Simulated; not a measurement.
# C2H6AlN: one molecule under many settings, part 2 of 2

Gaussian basis; the settings change from run to run.

## 7. revPBE/aug-pcseg-2

Set apart from the defaults: density fitting with def2-universal-jkfit, D4 dispersion, the search for lower states set to off.

File in.yaml:

```yaml
crystal:
  periodic: [false, false, false]
  atoms:
    - {symbol: C, position_ang: [-1.301474, 0.407431, -0.334307]}
    - {symbol: N, position_ang: [0.071132, 0.032142, -0.311605]}
    - {symbol: C, position_ang: [0.728840, -0.370378, 0.976908]}
    - {symbol: Al, position_ang: [1.713053, -0.349723, -0.666837]}
    - {symbol: H, position_ang: [-1.608513, 0.667323, -1.350815]}
    - {symbol: H, position_ang: [-1.951151, -0.407195, 0.017447]}
    - {symbol: H, position_ang: [-1.495510, 1.276976, 0.310417]}
    - {symbol: H, position_ang: [0.790638, 0.427290, 1.725316]}
    - {symbol: H, position_ang: [0.327682, -1.285253, 1.426661]}
    - {symbol: H, position_ang: [2.808303, -0.449713, -1.790186]}
basis:
  gaussian: {orbitals: aug-pcseg-2, fitting: {mean_field: def2-universal-jkfit}}
hamiltonian: {xc: {name: revPBE}, dispersion: d4}
scf: {lower_state_search: off}
output: {forces: true}
```

Launch:

```sh
$ dft run in.yaml --threads 2 --pin off --events-out ev --progress --plain --max-ram 4352MiB
```

The program printed, shortened:

```text
Functional definition: revPBE
  name "revPBE"
  cite "Zhang & Yang, Phys. Rev. Lett. 80, 890 (1998) doi:10.1103/PhysRevLett.80.890"
  cite "Perdew, Burke & Ernzerhof, Phys. Rev. Lett. 77, 3865 (1996) doi:10.1103/PhysRevLett.77.3865"
[...]
463 factors; integrals over basis functions are off by at most 1.3e0 eV
[...]
mean field -10256.56935728 eV, -376.9219717278 hartree, gradient 5.0e-6 eV, S^2 0.000000; 0 other end points of the search recorded, 0 dependent functions left out
[...]
reference -10256.56944610 eV, -376.9219749916 hartree; 19, 19 occupied and 307, 307 virtual orbitals, 463 factors
Total energy: -10257.14456057 eV, -376.9431100585 hartree
Atom 0 at    -1.301474     0.407431    -0.334307 Å, force    -0.232446     0.068148    -0.030473 eV/Å
Atom 1 at     0.071132     0.032142    -0.311605 Å, force    -0.174536     0.095107    -0.275719 eV/Å
Atom 2 at     0.728840    -0.370378     0.976908 Å, force     0.115541    -0.091644     0.347161 eV/Å
Atom 3 at     1.713053    -0.349723    -0.666837 Å, force     0.555910    -0.111207    -0.224199 eV/Å
Atom 4 at    -1.608513     0.667323    -1.350815 Å, force    -0.074922     0.058266    -0.218004 eV/Å
Atom 5 at    -1.951151    -0.407195     0.017447 Å, force    -0.149672    -0.174662     0.084908 eV/Å
Atom 6 at    -1.495510     1.276976     0.310417 Å, force    -0.051614     0.188544     0.148207 eV/Å
Atom 7 at     0.790638     0.427290     1.725316 Å, force     0.012042     0.177711     0.179843 eV/Å
Atom 8 at     0.327682    -1.285253     1.426661 Å, force    -0.092027    -0.207120     0.112673 eV/Å
Atom 9 at     2.808303    -0.449713    -1.790186 Å, force     0.091723    -0.003142    -0.124397 eV/Å
Dipole moment:     0.104481    -0.004240    -0.137459 e Å
Checks for a lower state left out: stability, starts, cluster_reference, orbital_swaps, neighbouring_geometries, increment
```

It took 3.2 s on 2 threads of Arm Neoverse V2, shared host; peak memory 0.44 GiB.

Largest force 0.610 eV/Å, dipole 0.83 D.

## 8. B3LYP5/pcseg-2

Options: charge +1, multiplicity 2, atoms shaken by 0.15 Å, the search for lower states set to light.

File in.yaml:

```yaml
crystal:
  periodic: [false, false, false]
  atoms:
    - {symbol: C, position_ang: [-1.246298, 0.342630, -0.517615]}
    - {symbol: N, position_ang: [0.003981, -0.269279, -0.357675]}
    - {symbol: C, position_ang: [0.688142, -0.364144, 1.121192]}
    - {symbol: Al, position_ang: [1.620626, -0.236371, -0.312700]}
    - {symbol: H, position_ang: [-1.495775, 0.700101, -1.315561]}
    - {symbol: H, position_ang: [-1.954150, -0.731312, 0.089572]}
    - {symbol: H, position_ang: [-1.602161, 1.286813, 0.417139]}
    - {symbol: H, position_ang: [0.759572, 0.694487, 1.751265]}
    - {symbol: H, position_ang: [0.380013, -1.532310, 1.571371]}
    - {symbol: H, position_ang: [2.955944, -0.559506, -2.009203]}
basis:
  gaussian: {orbitals: pcseg-2}
total_charge: 1
magnetization: {spin_polarized: true, initial_magnetization: 1}
hamiltonian: {xc: {name: B3LYP5}}
scf: {lower_state_search: light}
output: {forces: true}
```

Same command.

The program printed, shortened:

```text
Functional definition: B3LYP5
  name "B3LYP5"
  cite "Stephens, Devlin, Chabalowski & Frisch, J. Phys. Chem. 98, 11623 (1994) doi:10.1021/j100096a001"
  cite "Becke, Phys. Rev. A 38, 3098 (1988) doi:10.1103/PhysRevA.38.3098"
  cite "Lee, Yang & Parr, Phys. Rev. B 37, 785 (1988) doi:10.1103/PhysRevB.37.785"
  cite "Vosko, Wilk & Nusair, Can. J. Phys. 58, 1200 (1980) doi:10.1139/p80-159"
[...]
1058 factors; their error is unknown
[...]
mean field -10241.83331429 eV, -376.3804321363 hartree, gradient 4.0e-5 eV, S^2 0.760034; 5 other end points of the search recorded, 0 dependent functions left out
[...]
reference -10241.83361040 eV, -376.3804430179 hartree; 19, 18 occupied and 189, 190 virtual orbitals, 1058 factors
Total energy: -10241.83361040 eV, -376.3804430179 hartree
Atom 0 at    -1.246298     0.342630    -0.517615 Å, force     1.159805    -4.407495    14.091069 eV/Å
Atom 1 at     0.003981    -0.269279    -0.357675 Å, force    -6.945388     2.167442     1.683300 eV/Å
Atom 2 at     0.688142    -0.364144     1.121192 Å, force    -2.785061    -1.060894     4.326287 eV/Å
Atom 3 at     1.620626    -0.236371    -0.312700 Å, force    11.245169    -1.188001    -6.824567 eV/Å
Atom 4 at    -1.495775     0.700101    -1.315561 Å, force    -2.857549     3.065819    -9.420999 eV/Å
Atom 5 at    -1.954150    -0.731312     0.089572 Å, force     0.993362     2.929961    -1.948217 eV/Å
Atom 6 at    -1.602161     1.286813     0.417139 Å, force     1.247932    -2.890527    -2.435006 eV/Å
Atom 7 at     0.759572     0.694487     1.751265 Å, force    -1.318663    -3.040253    -1.103890 eV/Å
Atom 8 at     0.380013    -1.532310     1.571371 Å, force     0.943951     3.824397    -0.785146 eV/Å
Atom 9 at     2.955944    -0.559506    -2.009203 Å, force    -1.683559     0.599551     2.417169 eV/Å
Dipole moment:    -0.254197     0.192060     0.225202 e Å
```

Wall time 13 s (2 threads of Arm Neoverse V2, shared host); peak memory 0.53 GiB.

Largest force 14.810 eV/Å, ⟨S²⟩ 0.760.

## 9. r2SCAN0/ANO-RCC-VTZP

File in.yaml:

```yaml
crystal:
  periodic: [false, false, false]
  atoms:
    - {symbol: C, position_ang: [-1.301474, 0.407431, -0.334307]}
    - {symbol: N, position_ang: [0.071132, 0.032142, -0.311605]}
    - {symbol: C, position_ang: [0.728840, -0.370378, 0.976908]}
    - {symbol: Al, position_ang: [1.713053, -0.349723, -0.666837]}
    - {symbol: H, position_ang: [-1.608513, 0.667323, -1.350815]}
    - {symbol: H, position_ang: [-1.951151, -0.407195, 0.017447]}
    - {symbol: H, position_ang: [-1.495510, 1.276976, 0.310417]}
    - {symbol: H, position_ang: [0.790638, 0.427290, 1.725316]}
    - {symbol: H, position_ang: [0.327682, -1.285253, 1.426661]}
    - {symbol: H, position_ang: [2.808303, -0.449713, -1.790186]}
basis:
  gaussian: {orbitals: ANO-RCC-VTZP}
hamiltonian: {xc: {name: r2SCAN0}}
output: {forces: true}
```

Same command.

The program printed, shortened:

```text
Functional definition: r2SCAN0
  name "r2SCAN0"
  cite "Bursch, Neugebauer, Ehlert & Grimme, J. Chem. Phys. 156, 134105 (2022) doi:10.1063/5.0086040"
  cite "Furness, Kaplan, Ning, Perdew & Sun, J. Phys. Chem. Lett. 11, 8208 (2020) doi:10.1021/acs.jpclett.0c02405"
  cite "Furness, Kaplan, Ning, Perdew & Sun, J. Phys. Chem. Lett. 11, 9248 (2020) doi:10.1021/acs.jpclett.0c03077"
  parent r2scan
[...]
1420 factors; their error is unknown
[...]
mean field -10269.15056583 eV, -377.3843226141 hartree, gradient 3.9e-5 eV, S^2 0.000000; 0 other end points of the search recorded, 0 dependent functions left out
[...]
reference -10269.15058475 eV, -377.3843233092 hartree; 19, 19 occupied and 189, 189 virtual orbitals, 1420 factors
Total energy: -10269.15058475 eV, -377.3843233092 hartree
Relativity: scalar
Atom 0 at    -1.301474     0.407431    -0.334307 Å, force    -0.140357     0.034699     0.018721 eV/Å
Atom 1 at     0.071132     0.032142    -0.311605 Å, force     0.063743    -0.009976    -0.042026 eV/Å
Atom 2 at     0.728840    -0.370378     0.976908 Å, force     0.022735    -0.023852     0.102359 eV/Å
Atom 3 at     1.713053    -0.349723    -0.666837 Å, force    -0.096470     0.022158     0.022561 eV/Å
Atom 4 at    -1.608513     0.667323    -1.350815 Å, force     0.057242    -0.046693     0.179792 eV/Å
Atom 5 at    -1.951151    -0.407195     0.017447 Å, force     0.116761     0.131998    -0.059437 eV/Å
Atom 6 at    -1.495510     1.276976     0.310417 Å, force     0.041393    -0.145759    -0.107634 eV/Å
Atom 7 at     0.790638     0.427290     1.725316 Å, force    -0.029778    -0.124282    -0.128856 eV/Å
Atom 8 at     0.327682    -1.285253     1.426661 Å, force     0.046018     0.156302    -0.079985 eV/Å
Atom 9 at     2.808303    -0.449713    -1.790186 Å, force    -0.081286     0.005404     0.094507 eV/Å
Dipole moment:     0.158580    -0.015046    -0.159388 e Å
```

It took 14 s on 2 threads of Arm Neoverse V2, shared host; peak memory 0.68 GiB.

Largest force 0.194 eV/Å, dipole 1.08 D.

## 10. RPBE/def2-TZVP

Set apart from the defaults: atoms shaken by 0.15 Å, density fitting with def2-universal-jkfit, D3(BJ) with three-body dispersion.

File in.yaml:

```yaml
crystal:
  periodic: [false, false, false]
  atoms:
    - {symbol: C, position_ang: [-1.354970, 0.661438, -0.616829]}
    - {symbol: N, position_ang: [0.093822, 0.050485, -0.545479]}
    - {symbol: C, position_ang: [0.676108, -0.589029, 0.866375]}
    - {symbol: Al, position_ang: [1.878567, -0.309732, -0.710406]}
    - {symbol: H, position_ang: [-1.554233, 0.888605, -1.475380]}
    - {symbol: H, position_ang: [-2.032744, -0.237077, 0.279519]}
    - {symbol: H, position_ang: [-1.391482, 1.302837, 0.614157]}
    - {symbol: H, position_ang: [0.939503, 0.277739, 1.711684]}
    - {symbol: H, position_ang: [0.324353, -1.234402, 1.558750]}
    - {symbol: H, position_ang: [2.888655, -0.661416, -1.685637]}
basis:
  gaussian: {orbitals: def2-TZVP, fitting: {mean_field: def2-universal-jkfit}}
hamiltonian: {xc: {name: RPBE}, dispersion: d3bjatm}
```

Launched as before.

The program printed:

```text
Functional definition: RPBE
  name "RPBE"
  cite "Hammer, Hansen & Nørskov, Phys. Rev. B 59, 7413 (1999) doi:10.1103/PhysRevB.59.7413"
  cite "Perdew, Burke & Ernzerhof, Phys. Rev. Lett. 77, 3865 (1996) doi:10.1103/PhysRevLett.77.3865"
  parameter kappa = 0.804
  parameter beta = 0.06672455060314922
  exchange = rpbe_x(kappa = kappa, mu = beta*pi^2/3)
  correlation = pbe_c(beta = beta)
463 factors; integrals over basis functions are off by at most 7.1e-1 eV
mean field evaluation 1: about -10236.5775 eV, gradient 8.0e1 eV
mean field evaluation 2: about -10090.9494 eV, gradient 2.0e2 eV
mean field evaluation 4: about -10249.5695 eV, gradient 4.3e1 eV
mean field evaluation 8: about -10253.5640 eV, gradient 6.5e-1 eV
mean field evaluation 16: about -10253.5683 eV, gradient 8.2e-5 eV
mean field -10253.56833686 eV, -376.8116862613 hartree, gradient 8.2e-5 eV, S^2 0.000000; 0 other end points of the search recorded, 0 dependent functions left out
reference -10253.56838246 eV, -376.8116879371 hartree; 19, 19 occupied and 147, 147 virtual orbitals, 463 factors
Total energy: -10254.55808329 eV, -376.8480587719 hartree
```

Run time: 1.6 s. Hardware: 2 threads of Arm Neoverse V2, shared host.

## 11. All runs side by side

```csv
level,charge,multiplicity,geometry,functions,energy (eV),time
CCSD/6-31++G**,0,1,relaxed,116,-10234.662,12 s
PBEsol/ANO-RCC-VTZP,-1,2,shaken,208,-10232.327,22 s
CAM-B3LYP/6-31++G**,0,1,relaxed,116,-10255.323,4.7 s
PBE-QIDH/def2-mTZVP,0,1,relaxed,97,-10246.429,2 s
B3LYP/def2-mTZVPP,0,3,"relaxed, point charge",114,-10255.842,8.5 s
revPBE/aug-pcseg-2,0,1,relaxed,326,-10257.145,3.2 s
B3LYP5/pcseg-2,1,2,shaken,208,-10241.834,13 s
r2SCAN0/ANO-RCC-VTZP,0,1,relaxed,208,-10269.151,14 s
RPBE/def2-TZVP,0,1,shaken,166,-10254.558,1.6 s
```

## 12. Summary of results

What follows sums up all 2 parts.

| quantity | value |
| --- | --- |
| runs | 9 |
| quickest | RPBE/def2-TZVP, 1.6 s |
| slowest | PBEsol/ANO-RCC-VTZP, 22 s |
| spread of total energies, same state and geometry | 34.5 eV |
| dipole, same state and geometry | 0.83 to 1.08 D |

**Reading.** Run time spans a factor of 13, from RPBE/def2-TZVP to PBEsol/ANO-RCC-VTZP. The jobs differ in tasks and options as well as level. The totals spread over 34 eV; they can't be compared across methods or bases. Some of these runs are scalar-relativistic and others not, which shifts the totals of all-electron atoms past neon by eV; core potentials, where a basis has them, take the core out of the total altogether. At the PBE0-D4/def2-TZVP geometry and in the same state, runs without warnings or point charges leave forces up to 0.61 eV/Å (revPBE/aug-pcseg-2). At that geometry and state the dipole changes by 30 % between the lowest and highest value.
